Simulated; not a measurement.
# Sr7N: what a guessed cell relaxes into, part 4 of 4

The task: take a trial cell of Sr7N to zero force and stress.

DFT PBE, scalar-relativistic, plane waves, PAW. Earlier steps stand in the parts before.

### Step 7. Changing settings: ecutrho_ratio 9

File input.yaml:

```yaml
crystal:
  lattice:
    - [0.0, 5.7132510365, 5.7132510365]
    - [5.7132510365, 0.0, 5.7132510365]
    - [5.7132510365, 5.7132510365, 0.0]
  atoms:
    - { symbol: Sr, position: [0.5, 0.0, 0.0] }
    - { symbol: Sr, position: [0.0, 0.5, 0.5] }
    - { symbol: Sr, position: [0.0, 0.5, 0.0] }
    - { symbol: Sr, position: [0.5, 0.0, 0.5] }
    - { symbol: Sr, position: [0.0, 0.0, 0.5] }
    - { symbol: Sr, position: [0.5, 0.5, 0.0] }
    - { symbol: Sr, position: [0.5, 0.5, 0.5] }
    - { symbol: "N", position: [0.0, 0.0, 0.0], spin: 0.97 }
basis:
  ecutwfc: 420
  ecutrho_ratio: 9
kpoints:
  mp_grid: { grid: [6, 6, 6] }
hamiltonian:
  xc: pbe
scf:
  occupations: { method: gaussian, width: 0.1 }
output:
  forces: true
  eigenvalues: true
  stress: true
magnetization:
  spin_polarized: true
```

Launch:

```sh
$ dft run input.yaml --threads 1 --pin off --max-ram 2560MiB --backend cpu --events-out ev --progress --plain --runs-dir out
```

What it wrote:

```text
Warning: RAYON_NUM_THREADS=1 ignored (pool sized by the plan → 1); use --threads N
Engine: dft, x86_64-unknown-linux-gnu
Pseudopotentials: kind: paw
Pseudopotential: Sr, paw, valence charge 10, recommended cutoff 420 eV (normal), Sr.paw
Pseudopotential: N, paw, valence charge 5, recommended cutoff 420 eV (normal), N.paw
Functional definition: PBE
  parameter kappa = 0.804
  parameter beta = 0.06672455060314922
  exchange = pbe_x(kappa = kappa, mu = beta*pi^2/3)
  correlation = pbe_c(beta = beta)
Crystal: 8 atoms, lattice volume = 372.975 Å³
Basis set: ecut = 420 eV, 7391 PW (Γ), exchange–correlation on 180×180×180 points (8 copies of the dense FFT grid, shifted against one another)
Bands: 46, of which v1, the nominal top of the filled ones, is band 38 counted from 1 (37 counted from 0)
Symmetry: 48 space group operations
Space group: Fm-3m (ITA 225), of the structure as read, at distance tolerance 7.2e-5 Å
Magnetic group: BNS 225.116 (UNI 1618), of the structure as read, at distance tolerance 7.2e-5 Å
k-points: 16 of 216
Non-local potential: Sr, projectors of the file, l = 0: 3, l = 1: 2, l = 2: 2
Non-local potential: N, projectors of the file, l = 0: 2, l = 1: 2, l = 2: 1
PAW form: soft (Blöchl's): semilocal exchange-correlation on the pseudo side does not see the compensation charge
PAW one-centre angular grid: Sr, 110 points (default); XC on 64 Gauss nodes
PAW one-centre angular grid: N, 110 points (default); XC on 64 Gauss nodes
Starting moments: Σ|m| = 0.97 μB on 1 of 8 sites
Initial wavefunctions: pseudopotential atomic-orbital guess
Functional: x = pbe(κ = 0.804, μ = 0.2195149727645171), c = pbe(β = 0.06672455060314922)
SCF iter   1: F=—  HF=-25199.755807 eV  |F-HF|=—  |Δ(HF+E_count)|=         —  Δρ=6.00e-2 (↑6.00e-2 ↓3.70e-2)  dr2=1.09e2  dr2_m=4.80e-1  M=0.228 μB ∫|m|=0.229 μB  β_m=0.30  ethr=3.10e-3  ⟨swp⟩=15.1  Hψ=8791  notcnv=0
preconditioner: auto → Kerker (q_TF=auto, 2.088 Å⁻¹)  [metal: Δε(μ)=0.014 eV  Ē_g=2.582 eV  σ=0.100 eV  W_gap=0.08  n_scr=58 (ndim 8)  ℏωp=8.4 eV  f_vac=0.000  D(μ)=20.50/eV (n_scr^D=180)]
spin=Collinear: Kerker preconditioning applied to the charge; magnetization (m = ρ↑ − ρ↓) channel mixes plain (no charge-response kernel on spin).
SCF iter   2: F=—  HF=-25189.979098 eV  |F-HF|=—  |Δ(HF+E_count)|=    9.78e0  Δρ=2.51e-2 (↑1.97e-2 ↓2.51e-2)  dr2=1.20e1  dr2_m=3.40e-2  M=0.253 μB ∫|m|=0.594 μB  β_m=0.30  ethr=3.10e-3  ⟨swp⟩=6.3  Hψ=5261  notcnv=0  defer=22
spin-set hold released at iteration 2 (site moments show no strong build): the magnetisation degrees of freedom join the quasi-Newton model from the next iteration; the mixer history was kept
SCF iter   3: F=—  HF=-25189.374094 eV  |F-HF|=—  |Δ(HF+E_count)|=   6.05e-1  Δρ=1.76e-2 (↑7.55e-3 ↓1.76e-2)  dr2=8.20e0  dr2_m=1.15e-1  M=1.447 μB ∫|m|=1.550 μB  β_m=0.30  ethr=3.10e-3  ⟨swp⟩=5.0  Hψ=2761  notcnv=0  defer=32
SCF iter   4: F=—  HF=-25189.250102 eV  |F-HF|=—  |Δ(HF+E_count)|=   1.24e-1  Δρ=1.24e-2 (↑1.10e-2 ↓1.24e-2)  dr2=3.55e0  dr2_m=4.74e-3  M=0.506 μB ∫|m|=0.973 μB  β_m=0.38  ethr=3.10e-3  ⟨swp⟩=3.9  Hψ=2603  notcnv=0  defer=29
SCF iter   5: F=—  HF=-25188.953484 eV  |F-HF|=—  |Δ(HF+E_count)|=   2.97e-1  Δρ=3.89e-3 (↑3.89e-3 ↓1.97e-3)  dr2=2.64e-1  dr2_m=3.73e-3  M=0.821 μB ∫|m|=1.415 μB  β_m=0.63  ethr=3.10e-3  ⟨swp⟩=2.7  Hψ=1963  notcnv=0  defer=28
SCF iter   6: F=—  HF=-25188.948857 eV  |F-HF|=—  |Δ(HF+E_count)|=   4.63e-3  Δρ=3.97e-3 (↑1.00e-3 ↓3.97e-3)  dr2=2.11e-1  dr2_m=8.24e-3  M=1.046 μB ∫|m|=1.872 μB  β_m=0.59  ethr=3.51e-4  ⟨swp⟩=3.8  Hψ=2284  notcnv=0  defer=40
SCF iter   7: F=—  HF=-25188.948368 eV  |F-HF|=—  |Δ(HF+E_count)|=   4.89e-4  Δρ=3.30e-3 (↑8.18e-4 ↓3.30e-3)  dr2=1.41e-1  dr2_m=5.75e-3  M=1.036 μB ∫|m|=1.909 μB  β_m=0.32  ethr=2.81e-4  ⟨swp⟩=1.2  Hψ=1552  notcnv=0  defer=40
SCF iter   8: F=—  HF=-25188.944828 eV  |F-HF|=—  |Δ(HF+E_count)|=   3.54e-3  Δρ=2.23e-3 (↑4.01e-4 ↓2.23e-3)  dr2=5.44e-2  dr2_m=3.15e-3  M=1.022 μB ∫|m|=1.968 μB  β_m=0.31  ethr=1.88e-4  ⟨swp⟩=1.3  Hψ=1457  notcnv=0  defer=41
SCF iter   9: F=—  HF=-25188.944737 eV  |F-HF|=—  |Δ(HF+E_count)|=   9.04e-5  Δρ=1.59e-3 (↑1.84e-4 ↓1.59e-3)  dr2=1.86e-2  dr2_m=2.47e-3  M=1.021 μB ∫|m|=2.020 μB  β_m=0.17  ethr=7.26e-5  ⟨swp⟩=1.5  Hψ=1504  notcnv=0  defer=41
SCF iter  10: F=-25188.934786 eV  HF=-25188.946912 eV  |F-HF|=1.21e-2  |Δ(HF+E_count)|=   2.17e-3  Δρ=1.26e-3 (↑1.21e-4 ↓1.26e-3)  dr2=1.42e-2  dr2_m=1.25e-3  M=1.062 μB ∫|m|=2.120 μB  β_m=0.33  ethr=2.48e-5  ⟨swp⟩=2.0  Hψ=1623  notcnv=0  defer=41
SCF iter  11: F=-25188.945671 eV  HF=-25188.947856 eV  |F-HF|=2.19e-3  |Δ(HF+E_count)|=   9.44e-4  Δρ=4.00e-4 (↑1.23e-4 ↓4.00e-4)  dr2=2.49e-3  dr2_m=7.10e-5  M=1.105 μB ∫|m|=2.257 μB  β_m=0.65  ethr=1.89e-5  ⟨swp⟩=2.5  Hψ=1798  notcnv=0  defer=41
SCF iter  12: F=-25188.947850 eV  HF=-25188.947847 eV  |F-HF|=3.08e-6  |Δ(HF+E_count)|=   9.45e-6  Δρ=6.30e-5 (↑6.30e-5 ↓4.69e-5)  dr2=4.30e-5  dr2_m=4.68e-6  M=1.103 μB ∫|m|=2.295 μB  β_m=0.83  ethr=3.32e-6  ⟨swp⟩=2.5  Hψ=1761  notcnv=0  defer=41
SCF iter  13: F=-25188.947833 eV  HF=-25188.947880 eV  |F-HF|=4.76e-5  |Δ(HF+E_count)|=   3.32e-5  Δρ=6.84e-5 (↑6.84e-5 ↓9.73e-6)  dr2=5.38e-5  dr2_m=3.55e-6  M=1.086 μB ∫|m|=2.272 μB  β_m=0.83  ethr=5.73e-8  ⟨swp⟩=3.4  Hψ=2239  notcnv=0  defer=43
SCF iter  14: F=-25188.947887 eV  HF=-25188.947889 eV  |F-HF|=1.73e-6  |Δ(HF+E_count)|=   8.56e-6  Δρ=2.76e-5 (↑2.76e-5 ↓1.14e-5)  dr2=3.64e-6  dr2_m=1.18e-6  M=1.090 μB ∫|m|=2.280 μB  β_m=0.91  ethr=5.73e-8  ⟨swp⟩=2.5  Hψ=1742  notcnv=0  defer=42
SCF iter  15: F=-25188.947894 eV  HF=-25188.947895 eV  |F-HF|=6.80e-7  |Δ(HF+E_count)|=   6.20e-6  Δρ=6.03e-6 (↑6.03e-6 ↓5.01e-6)  dr2=8.99e-7  dr2_m=2.09e-8  M=1.092 μB ∫|m|=2.292 μB  β_m=0.96  ethr=4.86e-9  ⟨swp⟩=4.4  Hψ=2566  notcnv=0  defer=42
SCF iter  16: F=-25188.947895 eV  HF=-25188.947895 eV  |F-HF|=9.99e-8  |Δ(HF+E_count)|=   1.78e-7  Δρ=3.71e-6 (↑3.71e-6 ↓1.66e-6)  dr2=1.56e-7  dr2_m=1.43e-8  M=1.091 μB ∫|m|=2.292 μB  β_m=0.98  ethr=1.20e-9  ⟨swp⟩=2.0  Hψ=1706  notcnv=0  defer=42
SCF iter  17: F=-25188.947895 eV  HF=-25188.947895 eV  |F-HF|=6.89e-9  |Δ(HF+E_count)|=   1.16e-7  Δρ=8.10e-7 (↑5.55e-7 ↓8.10e-7)  dr2=1.38e-9  dr2_m=1.48e-9  M=1.090 μB ∫|m|=2.291 μB  ethr=1.33e-10  ⟨swp⟩=16.2  Hψ=7715  notcnv=0
SCF 1 converged in 17 iterations: F = -25188.947895 eV  dr2 = 1.38e-9
at 1 of the mixer's solves, the last at iteration 9, it left a direction of its history that read negative out of its fit and stepped the other way along it
SCF converged after 17 iterations
Magnetization: 1.0896 μB (38.0448 up, 36.9552 down)
Absolute magnetization: 2.2907 μB (∫|ρ↑−ρ↓|, with the PAW one-centre terms)
Spin contamination: 0.3911 ħ² per cell (⟨S²⟩ above its minimum at these occupations)
Per-site moments (μB) at R_I (Å): [(-0.002715838409761713, 1.6664499020937162), (-0.002715838409760877, 1.6664499020937162), (-0.002715838409760778, 1.6664499020937162), (-0.0027158384097609417, 1.6664499020937162), (-0.002715838409760826, 1.6664499020937162), (-0.002715838409761042, 1.6664499020937162), (0.07888157089469888, 1.6664499020937162), (1.1362269323440626, 1.6664499020937162)]
Free energy (F): -25188.947895 eV
Harris-Foulkes:  -25188.947895 eV  (|F-HF|=6.89e-9)
Internal energy: -25188.903780 eV  (E = F + TS)
E sigma→0 (E₀):  -25188.925838 eV
Entropy (-TS):   -0.044115 eV (-5.514 meV/atom)
Fermi energy:    5.271421 eV
--- Per-component energies (eV) ---
  E_band       = -932.227622
  E_kinetic    = 1813.486300
  E_local      = -5491.695729  (includes V_loc(G=0)·N_el)
  E_nonlocal   = 1467.082378
  E_hartree    = 1385.322760
  E_xc         = -1257.701439
  E_vxc        = -1189.676460  (∫ρ·V_xc dr)
  E_paw        = -18988.694052  (= ΣΔE_a)
  E_vpaw       = -302.069483  (= ΣTr[D̂ρ^β])
  E_aug_tail   = 0.000000  (compensation charges beyond the density's cutoff)
  E_ewald      = -4116.703997
  E_smearing   = -0.044115  (= −TS)
  E_closure    = -0.000000  (closes the sum)
  Σ components = -25188.947895   (vs F -25188.947895, Δ=0.00e0)
--- Forces (eV/Å), atoms counted from 1 ---
  atom   1  Sr    -0.00000000     0.00000000    -0.00000000
  atom   2  Sr    -0.00000000     0.00000000     0.00000000
  atom   3  Sr    -0.00000000     0.00000000    -0.00000000
  atom   4  Sr    -0.00000000    -0.00000000    -0.00000000
  atom   5  Sr     0.00000000     0.00000000    -0.00000000
  atom   6  Sr    -0.00000000     0.00000000     0.00000000
  atom   7  Sr     0.00000000     0.00000000    -0.00000000
  atom   8  N     -0.00000000     0.00000000    -0.00000000
  max |Σ_I F_I| component: 4.74e-30 eV/Å
--- Stress (GPa, compression-positive) ---
        0.019633      -0.000000      -0.000000
        0.000000       0.019633      -0.000000
        0.000000       0.000000       0.019633
  P = ⅓ Tr σ = 0.0196 GPa (0.196 kbar)
--- Band table (eV; the first three rows and the last of 32) ---
  k-point 0 ↑: bands = ["-31.2412", "-31.2211", "-31.2211", "-31.2211", "-31.2115", "-31.2115", "-30.8612", "-13.4123", "-13.3593", "-13.3593", "-13.3593", "-13.3329", "-13.3329", "-13.3329", "-13.2036", "-13.2036", "-13.2036", "-13.1260", "-13.1260", "-13.1260", "-13.1199", "-13.1199", "-13.1199", "-13.1163", "-13.1163", "-12.8511", "-12.8511", "-12.8511", "-6.9473", "1.7629", "3.9447", "3.9447", "3.9447", "4.2433", "4.2433", "4.2433", "4.3097", "4.9410", "4.9410", "5.6293", "5.9436", "5.9574", "5.9574", "5.9574", "6.0652", "6.0652"]
  k-point 1 ↑: bands = ["-31.2398", "-31.2225", "-31.2205", "-31.2205", "-31.2122", "-31.2122", "-30.8612", "-13.4001", "-13.3525", "-13.3478", "-13.3478", "-13.3283", "-13.3237", "-13.3237", "-13.2085", "-13.2085", "-13.1988", "-13.1365", "-13.1365", "-13.1359", "-13.1309", "-13.1213", "-13.1213", "-13.1195", "-13.1195", "-12.8612", "-12.8530", "-12.8530", "-6.9463", "1.8768", "3.7739", "3.8877", "3.8877", "4.2065", "4.3722", "4.3722", "4.3749", "4.9895", "4.9895", "5.6031", "5.8419", "6.0075", "6.0075", "6.0547", "6.0671", "6.0671"]
  k-point 2 ↑: bands = ["-31.2361", "-31.2261", "-31.2187", "-31.2187", "-31.2139", "-31.2139", "-30.8613", "-13.3745", "-13.3480", "-13.3211", "-13.3211", "-13.2994", "-13.2994", "-13.2982", "-13.2200", "-13.2200", "-13.1859", "-13.1801", "-13.1713", "-13.1713", "-13.1440", "-13.1245", "-13.1245", "-13.1199", "-13.1199", "-12.8822", "-12.8569", "-12.8569", "-6.9443", "2.1854", "3.3906", "3.8142", "3.8142", "4.0739", "4.5218", "4.6491", "4.6491", "5.0531", "5.0531", "5.5085", "5.9285", "5.9745", "5.9745", "6.2154", "6.2490", "6.2490"]
  k-point 15 ↓: bands = ["-31.2329", "-31.2293", "-31.2246", "-31.2244", "-31.2195", "-31.2160", "-30.8373", "-13.3241", "-13.3184", "-13.3100", "-13.2974", "-13.2784", "-13.2572", "-13.2508", "-13.2400", "-13.2370", "-13.2334", "-13.2163", "-13.2130", "-13.1853", "-13.1850", "-13.1451", "-13.1349", "-13.1287", "-13.1270", "-12.8613", "-12.8492", "-12.8434", "-5.3079", "3.0023", "3.2605", "3.4163", "4.1123", "4.6522", "4.8167", "4.9050", "5.4396", "5.6120", "5.7209", "5.9696", "6.0244", "6.0956", "6.1176", "6.2145", "6.4022", "6.4141"]
```

Wall time 33 s (1 thread of Intel Xeon 6975P-C (Granite Rapids), shared host); peak memory 1.5 GiB.

| run | ending | energy change | pressure (GPa) | gap (eV) | abs. moment (μB) | force (eV/Å) | cycles | time |
| --- | --- | --- | --- | --- | --- | --- | --- | --- |
| step 6 | converged | 0 | 0.0 | 0.00 | 2.29 | 0.00 | - | 89 s |
| variant | converged | 0.0 meV/atom | 0.0 | 0.00 | 2.29 | 0.00 | 17 | 33 s |

Changing the numerical grids leaves the energy as it was (0.0 meV/atom).

### Step 8. Outcome

What follows sums up all 4 parts. Changes of volume or cell count from the first structure of part 1.

```
                                                              quantity                                                                         value
                                symmetry at the end (tolerance 0.05 Å)                                                   space group Fm-3m (No. 225)
                                                     conventional cell  a = 11.427 Å, b = 11.427 Å, c = 11.427 Å, α = 90.00°, β = 90.00°, γ = 90.00°
                                                                volume                                                                 46.62 Å³/atom
energy over the elements (uncorrected; H, N, O, F and Cl as molecules)                                                                 +0.58 eV/atom
                                                       gap on the mesh                                                                  none (metal)
                                                          total moment                                                                  1.09 μB/cell
```

**Reading.** The space group Fm-3m (No. 225) is kept, and the volume per atom grows by 79.5 % from the first guess. With a positive formation energy it can't be a ground state. No finished test with a distortion of lower symmetry is shown, so the end may be a saddle point. Other magnetic orders were not searched.
